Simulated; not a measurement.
# GeH₈N₂Si: single points with varied inputs, part 2 of 2

Gaussian basis; the settings change from run to run.

**6. PBEsol/cc-pVDZ**

This run has finite nuclei.

Contents of in.yaml:

```yaml
crystal:
  periodic: [false, false, false]
  atoms:
    - {symbol: N, position_ang: [-1.870311, 0.544820, 0.962626]}
    - {symbol: Si, position_ang: [-0.881600, -0.831136, 0.626855]}
    - {symbol: Ge, position_ang: [0.826139, -0.471759, -1.022962]}
    - {symbol: N, position_ang: [1.998853, 0.904149, -0.590322]}
    - {symbol: H, position_ang: [-1.512003, 1.276997, 1.554086]}
    - {symbol: H, position_ang: [-2.467857, 0.923914, 0.245564]}
    - {symbol: H, position_ang: [-1.765042, -1.950937, 0.195489]}
    - {symbol: H, position_ang: [-0.216028, -1.196090, 1.908727]}
    - {symbol: H, position_ang: [1.706011, -1.721602, -1.236597]}
    - {symbol: H, position_ang: [0.206701, -0.064472, -2.377671]}
    - {symbol: H, position_ang: [1.537855, 1.799681, -0.494851]}
    - {symbol: H, position_ang: [2.514381, 0.731134, 0.262957]}
basis:
  gaussian: {orbitals: cc-pVDZ, nuclear_model: gaussian}
hamiltonian: {xc: {name: PBEsol}}
```

Command:

```bash
dft run in.yaml --threads 4 --pin off --events-out ev --progress --plain --max-ram 10444MiB
```

Output:

```text
Functional definition: PBEsol
  name "PBEsol"
  cite "Perdew et al., Phys. Rev. Lett. 100, 136406 (2008) doi:10.1103/PhysRevLett.100.136406"
  cite "Perdew, Burke & Ernzerhof, Phys. Rev. Lett. 77, 3865 (1996) doi:10.1103/PhysRevLett.77.3865"
  parent pbesol
  exchange = pbesol_x
  correlation = pbesol_c
1473 factors; their error is unknown
mean field evaluation 1: about -67407.7245 eV, gradient 8.3e1 eV
mean field evaluation 2: about -67337.7534 eV, gradient 1.7e2 eV
mean field evaluation 4: about -67421.1641 eV, gradient 1.1e1 eV
mean field evaluation 8: about -67421.5226 eV, gradient 1.9e-1 eV
mean field evaluation 16: about -67421.4948 eV, gradient 1.1e-4 eV
mean field -67421.49477725 eV, -2477.6942331332 hartree, gradient 3.5e-5 eV, S^2 0.000000; 0 other end points of the search recorded, 0 dependent functions left out
reference -67421.49482213 eV, -2477.6942347828 hartree; 34, 34 occupied and 79, 79 virtual orbitals, 1473 factors
Total energy: -67421.49482213 eV, -2477.6942347828 hartree
```

It took 0.85 s on 4 threads of AMD EPYC 7B13, shared host.

**7. SVWN5/cc-pVDZ**

Options: charge +1, multiplicity 2.

in.yaml, as its differences from that of step 6:

```diff
@@ -16,3 +16,6 @@
 basis:
-  gaussian: {orbitals: cc-pVDZ, nuclear_model: gaussian}
-hamiltonian: {xc: {name: PBEsol}}
+  gaussian: {orbitals: cc-pVDZ}
+total_charge: 1
+magnetization: {spin_polarized: true, initial_magnetization: 1}
+hamiltonian: {xc: {name: SVWN5}}
+output: {forces: true}
```

The command is unchanged.

Output, cut to the lines that bear on the results:

```text
Functional definition: SVWN5
  name "SVWN5"
  cite "Dirac, Proc. Camb. Phil. Soc. 26, 376 (1930) doi:10.1017/S0305004100016108"
  cite "Slater, Phys. Rev. 81, 385 (1951) doi:10.1103/PhysRev.81.385"
  cite "Vosko, Wilk & Nusair, Can. J. Phys. 58, 1200 (1980) doi:10.1139/p80-159"
[...]
1473 factors; their error is unknown
[...]
mean field -67354.91330770 eV, -2475.2474092581 hartree, gradient 3.5e-5 eV, S^2 0.751832; 1 other end points of the search recorded, 0 dependent functions left out
[...]
reference -67354.91334519 eV, -2475.2474106357 hartree; 34, 33 occupied and 79, 80 virtual orbitals, 1473 factors
Total energy: -67354.91334519 eV, -2475.2474106357 hartree
Atom 0 at    -1.870311     0.544820     0.962626 Å, force     0.612673    -0.763651    -0.374696 eV/Å
Atom 1 at    -0.881600    -0.831136     0.626855 Å, force    -0.566357    -0.286885     1.077977 eV/Å
Atom 2 at     0.826139    -0.471759    -1.022962 Å, force     1.035778     0.366011    -1.231087 eV/Å
Atom 3 at     1.998853     0.904149    -0.590322 Å, force    -1.110199    -1.165372    -0.159111 eV/Å
Atom 4 at    -1.512003     1.276997     1.554086 Å, force     0.252137     0.753048     0.780180 eV/Å
Atom 5 at    -2.467857     0.923914     0.245564 Å, force    -0.884711     0.336280    -0.647079 eV/Å
Atom 6 at    -1.765042    -1.950937     0.195489 Å, force    -0.078434    -0.170706    -0.509742 eV/Å
Atom 7 at    -0.216028    -1.196090     1.908727 Å, force     0.343247     0.051872     0.168268 eV/Å
Atom 8 at     1.706011    -1.721602    -1.236597 Å, force    -0.092529    -0.138932     0.312792 eV/Å
Atom 9 at     0.206701    -0.064472    -2.377671 Å, force    -0.219874     0.094292     0.120528 eV/Å
Atom 10 at     1.537855     1.799681    -0.494851 Å, force    -0.199785     1.069746    -0.208636 eV/Å
Atom 11 at     2.514381     0.731134     0.262957 Å, force     0.908053    -0.145703     0.670605 eV/Å
Dipole moment:    -0.289583     0.500303     0.429680 e Å
```

Wall time 1.2 s (4 threads of AMD EPYC 7B13, shared host).

Largest force 1.650 eV/Å, ⟨S²⟩ 0.752.

**8. wB97X-V/def2-SVPD**

Options: coordinates scaled by 1.05.

Contents of in.yaml:

```yaml
crystal:
  periodic: [false, false, false]
  atoms:
    - {symbol: N, position_ang: [-1.963827, 0.572061, 1.010757]}
    - {symbol: Si, position_ang: [-0.925680, -0.872692, 0.658198]}
    - {symbol: Ge, position_ang: [0.867446, -0.495347, -1.074110]}
    - {symbol: N, position_ang: [2.098795, 0.949356, -0.619838]}
    - {symbol: H, position_ang: [-1.587603, 1.340847, 1.631791]}
    - {symbol: H, position_ang: [-2.591250, 0.970110, 0.257842]}
    - {symbol: H, position_ang: [-1.853294, -2.048484, 0.205263]}
    - {symbol: H, position_ang: [-0.226829, -1.255894, 2.004163]}
    - {symbol: H, position_ang: [1.791311, -1.807682, -1.298427]}
    - {symbol: H, position_ang: [0.217036, -0.067696, -2.496554]}
    - {symbol: H, position_ang: [1.614748, 1.889665, -0.519593]}
    - {symbol: H, position_ang: [2.640100, 0.767690, 0.276104]}
basis:
  gaussian: {orbitals: def2-SVPD}
hamiltonian: {xc: {name: wB97X-V}}
output: {forces: true}
```

Launched as before.

Output, cut to the lines that bear on the results:

```text
Functional definition: wB97X-V
  name "wB97X-V"
  cite "Mardirossian & Head-Gordon, Phys. Chem. Chem. Phys. 16, 9904 (2014) doi:10.1039/C3CP54374A"
  cite "Becke, J. Chem. Phys. 107, 8554 (1997) doi:10.1063/1.475007"
  cite "Vydrov & Van Voorhis, J. Chem. Phys. 133, 244103 (2010) doi:10.1063/1.3521275"
[...]
      + integral(e_c_pw_opposite_spin*poly(b97_u_opposite, cos0, cos1)) + vv10(b, c)
1619 factors; integrals over basis functions are off by at most 1.3e-3 eV
605 factors; integrals over basis functions are off by at most 3.3e-6 eV
[...]
mean field -67487.73580875 eV, -2480.1285461412 hartree, gradient 1.5e-5 eV, S^2 0.000000; 0 other end points of the search recorded, 0 dependent functions left out
[...]
reference -67487.73580607 eV, -2480.1285460426 hartree; 34, 34 occupied and 132, 132 virtual orbitals, 1619 factors
Total energy: -67487.73580607 eV, -2480.1285460426 hartree
[...]
Atom 2 at     0.867446    -0.495347    -1.074110 Å, force     0.409934     0.416051    -0.102772 eV/Å
Atom 3 at     2.098795     0.949356    -0.619838 Å, force    -0.829295    -0.000378     1.090192 eV/Å
Atom 4 at    -1.587603     1.340847     1.631791 Å, force    -0.591847    -1.278682    -1.093221 eV/Å
Atom 5 at    -2.591250     0.970110     0.257842 Å, force     1.105349    -0.647926     1.247473 eV/Å
Atom 6 at    -1.853294    -2.048484     0.205263 Å, force     0.658076     0.885061     0.302015 eV/Å
Atom 7 at    -0.226829    -1.255894     2.004163 Å, force    -0.516065     0.304468    -0.970081 eV/Å
Atom 8 at     1.791311    -1.807682    -1.298427 Å, force    -0.668015     0.974071     0.196321 eV/Å
Atom 9 at     0.217036    -0.067696    -2.496554 Å, force     0.483780    -0.289681     1.050518 eV/Å
Atom 10 at     1.614748     1.889665    -0.519593 Å, force     0.760034    -1.561974    -0.090474 eV/Å
Atom 11 at     2.640100     0.767690     0.276104 Å, force    -0.953661     0.318227    -1.420918 eV/Å
Dipole moment:    -0.192920     0.224039     0.191702 e Å
```

It took 7 s on 4 threads of AMD EPYC 7B13, shared host; peak memory 0.69 GiB.

Largest force 1.788 eV/Å, dipole 1.69 D.

**9. PBE-QIDH/x2c-TZVPPall**

Set apart from the defaults: the search for lower states set to full.

Contents of in.yaml:

```yaml
crystal:
  periodic: [false, false, false]
  atoms:
    - {symbol: N, position_ang: [-1.870311, 0.544820, 0.962626]}
    - {symbol: Si, position_ang: [-0.881600, -0.831136, 0.626855]}
    - {symbol: Ge, position_ang: [0.826139, -0.471759, -1.022962]}
    - {symbol: N, position_ang: [1.998853, 0.904149, -0.590322]}
    - {symbol: H, position_ang: [-1.512003, 1.276997, 1.554086]}
    - {symbol: H, position_ang: [-2.467857, 0.923914, 0.245564]}
    - {symbol: H, position_ang: [-1.765042, -1.950937, 0.195489]}
    - {symbol: H, position_ang: [-0.216028, -1.196090, 1.908727]}
    - {symbol: H, position_ang: [1.706011, -1.721602, -1.236597]}
    - {symbol: H, position_ang: [0.206701, -0.064472, -2.377671]}
    - {symbol: H, position_ang: [1.537855, 1.799681, -0.494851]}
    - {symbol: H, position_ang: [2.514381, 0.731134, 0.262957]}
basis:
  gaussian: {orbitals: x2c-TZVPPall}
hamiltonian: {xc: {name: PBE-QIDH}}
scf: {lower_state_search: full}
output: {forces: true}
```

The command is unchanged.

Output, cut to the lines that bear on the results:

```text
Functional definition: PBE-QIDH
  name "PBE-QIDH"
  cite "Brémond, Sancho-García, Pérez-Jiménez & Adamo, J. Chem. Phys. 141, 031101 (2014) doi:10.1063/1.4890314"
  cite "Perdew, Burke & Ernzerhof, Phys. Rev. Lett. 77, 3865 (1996) doi:10.1103/PhysRevLett.77.3865"
[...]
1552 factors; integrals over basis functions are off by at most 1.1e-3 eV
[...]
mean field -68084.96757273 eV, -2502.0764086493 hartree, gradient 8.1e-6 eV, S^2 0.000000; 0 other end points of the search recorded, 0 dependent functions left out
16 core orbitals not correlated: weight in the atoms' cores, before any rotation towards them, 1.000 or more for the frozen orbitals, at most 0.000 for the correlated occupied ones
reference -68084.96758674 eV, -2502.0764091641 hartree; 18, 18 occupied and 230, 230 virtual orbitals, 1552 factors
second order -25.38378973 eV of doubles, -0.00000000 eV of singles
[...]
Atom 2 at     0.826139    -0.471759    -1.022962 Å, force     0.056380     0.012258    -0.076243 eV/Å
Atom 3 at     1.998853     0.904149    -0.590322 Å, force    -0.110316    -0.041911     0.089915 eV/Å
Atom 4 at    -1.512003     1.276997     1.554086 Å, force    -0.080160    -0.162096    -0.158724 eV/Å
Atom 5 at    -2.467857     0.923914     0.245564 Å, force     0.152771    -0.073841     0.172214 eV/Å
Atom 6 at    -1.765042    -1.950937     0.195489 Å, force     0.113384     0.144498     0.038752 eV/Å
Atom 7 at    -0.216028    -1.196090     1.908727 Å, force    -0.073997     0.046926    -0.157299 eV/Å
Atom 8 at     1.706011    -1.721602    -1.236597 Å, force    -0.167754     0.250429     0.042182 eV/Å
Atom 9 at     0.206701    -0.064472    -2.377671 Å, force     0.126374    -0.075533     0.258789 eV/Å
Atom 10 at     1.537855     1.799681    -0.494851 Å, force     0.090519    -0.213407     0.001011 eV/Å
Atom 11 at     2.514381     0.731134     0.262957 Å, force    -0.142214     0.039987    -0.178763 eV/Å
Dipole moment:    -0.192078     0.298737     0.212305 e Å
```

Run time: 14 s. Hardware: 4 threads of AMD EPYC 7B13, shared host; peak memory 0.9 GiB.

Largest force 0.304 eV/Å, dipole 1.99 D.

**10. RPA/def2-SVPD**

This run has relativity set to none.

in.yaml, as its differences from that of step 9:

```diff
@@ -16,5 +16,4 @@
 basis:
-  gaussian: {orbitals: x2c-TZVPPall}
-hamiltonian: {xc: {name: PBE-QIDH}}
-scf: {lower_state_search: full}
-output: {forces: true}
+  gaussian: {orbitals: def2-SVPD}
+hamiltonian: {xc: {name: HF}, pseudopotentials: {relativity: none}}
+correlation: {method: rpa}
```

Same command.

Output:

```text
Functional definition: HF
  name "HF"
  cite "Fock, Z. Phys. 61, 126 (1930) doi:10.1007/BF01340294"
  parent pbe
  exchange = exact_x
  correlation = 0
1619 factors; integrals over basis functions are off by at most 1.2e-3 eV
mean field evaluation 1: about -67411.0121 eV, gradient 4.1e1 eV
mean field evaluation 2: about -67411.1278 eV, gradient 4.1e1 eV
mean field evaluation 4: about -67415.0681 eV, gradient 3.3e0 eV
mean field evaluation 8: about -67415.1163 eV, gradient 2.2e-1 eV
mean field -67415.11651647 eV, -2477.4598363730 hartree, gradient 1.1e-6 eV, S^2 0.000000; 0 other end points of the search recorded, 0 dependent functions left out
16 core orbitals not correlated: weight in the atoms' cores, before any rotation towards them, 1.000 or more for the frozen orbitals, at most 0.000 for the correlated occupied ones
reference -67415.11651647 eV, -2477.4598363730 hartree; 18, 18 occupied and 132, 132 virtual orbitals, 1619 factors
Total energy: -67437.50880709 eV, -2478.2827378752 hartree
```

Wall time 3.4 s (4 threads of AMD EPYC 7B13, shared host); peak memory 0.46 GiB.

**11. All runs side by side**

```
                level  charge  multiplicity  geometry  functions  energy (eV)    time
   PBEsol/aug-cc-pVTZ       0             1   relaxed        385   -67425.876   4.3 s
    B3LYP/aug-cc-pVDZ       1             2   relaxed        181   -67500.283   7.5 s
 r2SCAN50/def2-mTZVPP       0             1   relaxed        151   -67503.700    10 s
   r2SCAN50/def2-TZVP       0             1    shaken        195   -67504.131   2.8 s
       PBEsol/cc-pVDZ       0             1   relaxed        113   -67421.495  0.85 s
        SVWN5/cc-pVDZ       1             2   relaxed        113   -67354.913   1.2 s
    wB97X-V/def2-SVPD       0             1    scaled        166   -67487.736     7 s
PBE-QIDH/x2c-TZVPPall       0             1   relaxed        264   -68093.429    14 s
        RPA/def2-SVPD       0             1   relaxed        166   -67437.509   3.4 s
```

**12. Summary of results**

The summary covers parts 1 to 2.

| quantity | value |
| --- | --- |
| runs | 9 |
| quickest | PBEsol/cc-pVDZ, 0.85 s |
| slowest | PBE-QIDH/x2c-TZVPPall, 14 s |
| spread of total energies, same state and geometry | 671.9 eV |
| dipole, same state and geometry | 1.87 to 1.99 D |

In words: PBE-QIDH/x2c-TZVPPall took 16 times as long as PBEsol/cc-pVDZ. The jobs differ in tasks and options as well as level. The totals spread over 672 eV; they can't be compared across methods or bases. Some of these runs are scalar-relativistic and others not, which shifts the totals of all-electron atoms past neon by eV; core potentials, where a basis has them, take the core out of the total altogether. At the PBE0-D4/def2-TZVP geometry and in the same state, runs without warnings or point charges leave forces up to 0.50 eV/Å (PBEsol/aug-cc-pVTZ), against 1.9 eV/Å where the atoms were moved. At that geometry and state the dipole changes by 6 % between the lowest and highest value.
